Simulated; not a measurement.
# NaHg2: response to strain, part 2 of 2

NaHg2 is deformed so: equal xx and yy strain of +2 %. What stress and forces result, by LAPW, PAW and all-electron datasets made for the crystal?

DFT PBEsol; a database cell (COD). «Crystal datasets» are all-electron PAW datasets made for this crystal.

**5. Datasets made for this crystal**

File input.yaml:

```yaml
crystal:
  lattice:
    - [5.1295792246, 0.0, 0.0]
    - [-2.5647896123, 4.4423459192, 0.0]
    - [0.0, 0.0, 3.2304]
  atoms:
    - { symbol: Na, position: [0.0, 0.0, 0.0] }
    - { symbol: Hg, position: [0.3333333333, 0.6666666667, 0.5] }
    - { symbol: Hg, position: [0.6666666667, 0.3333333333, 0.5] }
kpoints:
  mp_grid: { grid: [8, 8, 10] }
scf:
  occupations: { method: fermi_dirac, width: 0.05 }
hamiltonian:
  xc: pbesol
  pseudopotentials: { kind: all_electron, datasets: crystal }
output:
  forces: true
  stress: true
  eigenvalues: true
  efg: { contact_densities: true }
```

Started as:

```bash
$ dft run input.yaml --threads 1 --pin off --max-ram 4096MiB --backend cpu --events-out ev --progress --plain --runs-dir out
```

Log:

```text
hamiltonian.pseudopotentials.datasets: crystal makes datasets for this crystal and solves the spheres of its atoms anew in each pass: cutoff 260.0 eV, the density's 1040.0 eV; for an error of 0.50 meV an atom under PBE, 1.5 meV for the cell; an energy difference from a run of another recipe may be off by several times the error for the cell, under r2SCAN by more, where some 0.1 meV an atom stays at smaller errors; Na in spheres of 1.376 Å, 9 of its electrons in bands; Hg in spheres of 1.376 Å, 12 of its electrons in bands
Hg: output.efg is read without spin–orbit coupling, which moves field gradients at and beside such atoms by some per cent and up to a factor of two; PAW files take it under magnetization.noncollinear and magnetization.spin_orbit
Engine: dft
Pseudopotentials: kind: all_electron
Pseudopotential: Na, paw, valence charge 9, recommended cutoff 260 eV (normal), Koelling and Harmon's equation, gaussian nucleus
Pseudopotential: Hg, paw, valence charge 12, recommended cutoff 260 eV (normal), Koelling and Harmon's equation, gaussian nucleus
Functional definition: PBEsol
  exchange = pbesol_x
  correlation = pbesol_c
Crystal: 3 atoms, lattice volume = 73.612 Å³
Basis set: ecut = 260 eV, 693 PW (Γ), exchange–correlation on 54×54×36 points (8 copies of the dense FFT grid, shifted against one another)
Bands: 21, of which v1, the nominal top of the filled ones, is band 17 counted from 1 (16 counted from 0)
Symmetry: 24 space group operations
Space group: P6/mmm (ITA 191), of the structure as read, at distance tolerance 4.2e-5 Å
k-points: 60 of 640
Non-local potential: Na, projectors of the file, l = 0: 2, l = 1: 2
Non-local potential: Hg, projectors of the file, l = 0: 1, l = 1: 1, l = 2: 2
PAW form: soft (Blöchl's): semilocal exchange-correlation on the pseudo side does not see the compensation charge
PAW one-centre angular grid: Na, 110 points (default); XC on its mesh's 2019 points in the sphere
PAW one-centre angular grid: Hg, 590 points (default); XC on its mesh's 1813 points in the sphere
Initial density: superposition of atomic densities (neutral atoms: chi_scale 0, normalization atom)
Initial wavefunctions: pseudopotential atomic-orbital guess
Functional: x = pbesol(κ = 0.804, μ = 0.12345679012345678), c = pbesol(β = 0.046)
iter 1 solved again at ethr=2.85e-3 eV; its pass at ethr=1.00e-1 eV (dr2=9.40e-1 eV) is discarded
SCF iter   1: F=—  HF=-1071779.438031 eV  |F-HF|=—  |Δ(HF+E_count)|=         —  Δρ=3.02e-2  dr2=9.12e-1  ethr=2.85e-3  ⟨swp⟩=3.5  Hψ=6710  notcnv=0
preconditioner: auto → none  [metal: Δε(μ)=0.088 eV  Ē_g=9.734 eV  σ=0.050 eV  W_gap=0.38  n_scr=8 (ndim 8)  ℏωp=21.6 eV  f_vac=0.000  D(μ)=1.11/eV (n_scr^D=6)  sad-step TF]
SCF iter   2: F=—  HF=-1071779.277461 eV  |F-HF|=—  |Δ(HF+E_count)|=   1.61e-1  Δρ=1.75e-2  dr2=3.22e-1  ethr=2.76e-3  ⟨swp⟩=2.1  Hψ=2526  notcnv=0
iter 3 solved again at ethr=5.45e-5 eV; its pass at ethr=9.74e-4 eV (dr2=1.80e-2 eV) is discarded
SCF iter   3: F=—  HF=-1071779.165618 eV  |F-HF|=—  |Δ(HF+E_count)|=   1.12e-1  Δρ=5.37e-3  dr2=1.93e-2  ethr=5.45e-5  ⟨swp⟩=2.7  Hψ=6464  notcnv=0  defer=1
SCF iter   4: F=—  HF=-1071779.172424 eV  |F-HF|=—  |Δ(HF+E_count)|=   6.81e-3  Δρ=1.04e-3  dr2=5.54e-4  ethr=5.45e-5  ⟨swp⟩=3.0  Hψ=2639  notcnv=0
SCF iter   5: F=—  HF=-1071779.175244 eV  |F-HF|=—  |Δ(HF+E_count)|=   2.82e-3  Δρ=3.12e-4  dr2=4.82e-5  ethr=1.68e-6  ⟨swp⟩=3.4  Hψ=3464  notcnv=0
SCF iter   6: F=—  HF=-1071779.175223 eV  |F-HF|=—  |Δ(HF+E_count)|=   2.15e-5  Δρ=7.39e-5  dr2=3.41e-6  ethr=1.46e-7  ⟨swp⟩=3.3  Hψ=2851  notcnv=0
SCF iter   7: F=—  HF=-1071779.175216 eV  |F-HF|=—  |Δ(HF+E_count)|=   7.32e-6  Δρ=1.70e-5  dr2=1.10e-7  ethr=1.03e-8  ⟨swp⟩=3.8  Hψ=3116  notcnv=0
SCF iter   8: F=—  HF=-1071779.175216 eV  |F-HF|=—  |Δ(HF+E_count)|=   5.38e-7  Δρ=8.99e-6  dr2=9.48e-8  ethr=3.33e-10  ⟨swp⟩=4.0  Hψ=3226  notcnv=0
SCF iter   9: F=-1071779.175216 eV  HF=-1071779.175216 eV  |F-HF|=2.33e-10  |Δ(HF+E_count)|=   6.38e-8  Δρ=1.05e-6  dr2=1.46e-9  ethr=2.87e-10  ⟨swp⟩=3.7  Hψ=3070  notcnv=0
SCF 1 converged in 9 iterations: F = -1071779.175218 eV  dr2 = 1.46e-9
  Residual-converged pass: ⟨swp⟩=4.1  Hψ=2918  notcnv=0  max |occ|·‖R‖ = 6.4e-6 eV (tolerance 6.5e-6 eV)  dr2=3.52e-9  dr2_onsite=2.37e-9  max |Δocc| = 6.9e-8
SCF converged after 9 iterations
Free energy (F): -1071779.175218 eV
Harris-Foulkes:  -1071779.175218 eV  (|F-HF|=2.33e-10)
Internal energy: -1071779.166662 eV  (E = F + TS)
E sigma→0 (E₀):  -1071779.170940 eV
Entropy (-TS):   -0.008556 eV (-2.852 meV/atom)
Past the cutoff: the bands carry plane waves up to 1.75 times it, of which those up to 1.5 times it add -0.000292 eV an atom, each by itself; the spheres take 0.000414 eV an atom off the energy for waves past 1.75 times it
By the cutoff:   a pressure is off by up to 0.007 GPa (1.2 times the spheres' own share and the shells' term, over an atom's volume, and 0.004 GPa: a bound that held against runs at twice the plane waves)
Past the cutoffs: a stress includes 0.0009 GPa for waves and charges beyond them, in addition to the slope of what the spheres take
In the spheres:  the bands' charges fall short by 1.0e-6 e at most (sound up to 1e-3)
Fermi energy:    12.508056 eV
--- Per-component energies (eV) ---
  The terms above E_closure are by the made datasets' own strengths, without shells solved beside the bands.
--- Forces (eV/Å), atoms counted from 1 ---
  atom   1  Na     0.00000000     0.00000000     0.00000000
  atom   2  Hg    -0.00000000    -0.00000000    -0.00000000
  atom   3  Hg    -0.00000000     0.00000000     0.00000000
  max |Σ_I F_I| component: 5.55e-17 eV/Å
--- Stress (GPa, compression-positive) ---
       -1.546339      -0.000000       0.000000
       -0.000000      -1.546339       0.000000
        0.000000       0.000000      -1.010818
  P = ⅓ Tr σ = -1.3678 GPa (-13.678 kbar)
--- PAW observables at the nuclei: V_zz in 10²¹ V/m², potentials from the cell's mean, atoms counted from 1 ---
  atom   1  Na V_zz =    +0.549387   η = 0.0000   by run symmetry: allowed
            electrostatic potential = -981.576524 V   contact ρ = 5879.863608 e/Å³
  atom   2  Hg V_zz =    +9.765489   η = 0.0000   by run symmetry: allowed
            electrostatic potential = -16787.103804 V   contact ρ = 14102929.803672 e/Å³
  atom   3  Hg V_zz =    +9.765489   η = 0.0000   by run symmetry: allowed
            electrostatic potential = -16787.103804 V   contact ρ = 14102929.803672 e/Å³
--- Band table (eV; the first three rows and the last of 60) ---
  k-point 0: bands = ["-39.8114", "-11.8893", "-11.8893", "-11.8893", "4.4343", "4.7429", "5.2271", "5.2729", "5.2729", "5.5513", "5.5513", "5.6982", "5.6982", "6.2012", "6.2012", "12.0983", "13.6283", "13.6283", "16.0251"]
  k-point 1: bands = ["-39.8109", "-11.8970", "-11.8884", "-11.8884", "4.5090", "4.9026", "5.2752", "5.2752", "5.3556", "5.5606", "5.5606", "5.6327", "5.6327", "6.1593", "6.1593", "12.1936", "13.8337", "13.8337", "16.1655"]
  k-point 2: bands = ["-39.8098", "-11.9171", "-11.8860", "-11.8860", "4.6283", "5.2704", "5.2704", "5.4676", "5.4816", "5.4816", "5.5858", "5.5858", "5.7038", "6.0513", "6.0513", "12.5037", "14.4039", "14.4039", "16.1441"]
  k-point 59: bands = ["-39.8067", "-11.9690", "-11.8803", "-11.8802", "4.7784", "4.8419", "5.1041", "5.1546", "5.2399", "5.3941", "5.9080", "6.3572", "6.4052", "6.5520", "10.0006", "10.4484", "12.5914", "12.8797", "13.2431"]
```

Run time: 14 s. Hardware: 1 thread of Arm Neoverse V1, shared host; peak memory 0.5 GiB.

In short: pressure -1.37 GPa; no gap; Vzz Na1 0.55 (η = 0.00), Hg2 9.77 (η = 0.00) (10²¹ V/m²).

**6. Side by side**

Stress (GPa, compression positive):

```
          method     xx     yy     zz    yz    xz    xy
            LAPW  -1.55  -1.55  -1.01  0.00  0.00  0.00
             PAW  -1.55  -1.55  -1.01  0.00  0.00  0.00
crystal datasets  -1.55  -1.55  -1.01  0.00  0.00  0.00
```

| method | pressure (GPa) | Vzz Na1 (10²¹ V/m²) | Vzz Hg2 (10²¹ V/m²) | SCF cycles, by the record's count |
| --- | --- | --- | --- | --- |
| LAPW | -1.37 | – | – | 8 |
| PAW | -1.37 | 0.55 | 9.83 | 8 |
| crystal datasets | -1.37 | 0.55 | 9.77 | 9 |

**7. Results**

The summary covers parts 1 to 2.

```
                                 quantity                                              value
                                 pressure  LAPW -1.37, PAW -1.37, crystal datasets -1.37 GPa
largest shear or deviatoric stress (LAPW)                                           0.36 GPa
```

In words: The largest part of the stress beyond the pressure is 0.36 GPa in size, in the zz component; the atoms are carried along and not relaxed. No run of the undeformed cell stands beside it, so pressure and stress hold what the given cell had before the change, as far as its symmetry allows. PAW: stress within 0.01 GPa of LAPW. Crystal datasets: stress within 0.01 GPa of LAPW. Spin-orbit coupling is left out, though the cell holds Hg; in elements this heavy it can shift bands and gaps by tenths of an eV.
